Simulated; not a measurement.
The system is Cu3O2.

```
Cu O
1.0
    -2.02298    2.02298    3.67362
     2.02298   -2.02298    3.67362
     2.02298    2.02298   -3.67362
Cu O
3 2
Direct
  0.00000 0.00000 0.00000
  0.75000 0.25000 0.50000
  0.25000 0.75000 0.50000
  0.50000 0.00000 0.50000
  0.00000 0.50000 0.50000
```

The cell comes from a database or a generator and needn't be the stable form of this composition.

Base run:

```yaml
Program: an electronic-structure code
Functional: PBE
Potentials_or_basis: built-in PAW
Cutoff: "420 eV (not typed: the program's choice for these potentials)"
k_mesh: 9 × 9 × 9
Occupations: fermi-dirac, width 0.05 eV
Spin: no spin polarisation
Hubbard_terms: Cu d U = 1 eV
```

Its results: band gap on the k mesh none (metal or under the smearing width); pressure 1.2 GPa.

Q: After a change of settings the same cell gave: band gap on the k mesh none (metal or under the smearing width); pressure 4.5 GPa. Which change was it?
A. hubbard terms from Cu d U = 1 eV to Cu d U = 6 eV
B. hubbard terms from Cu d U = 1 eV to none; hubbard projectors from ortho-atomic (the default) to none
C. hubbard terms from Cu d U = 1 eV to Cu d U = 3 eV

A: A.

Caveats: an odd number of electrons without spin polarisation forces a metal; a magnetic or distorted state may lie lower; the run has no spin polarisation; U without spin polarisation on a metal has little footing; the density of states is complete only up to the lowest level of the last band computed.

Time and hardware: 8 timed runs behind this (inputs of 5 atoms) took 19 to 24 s of wall time each (median 23 s), on 2 threads of Arm Neoverse V2. Launch command: `dft run input.yaml --threads 2 --pin off --max-ram 5632MiB --backend cpu --events-out ev --progress --plain --runs-dir out`. The hosts were shared, and the program was a development build.
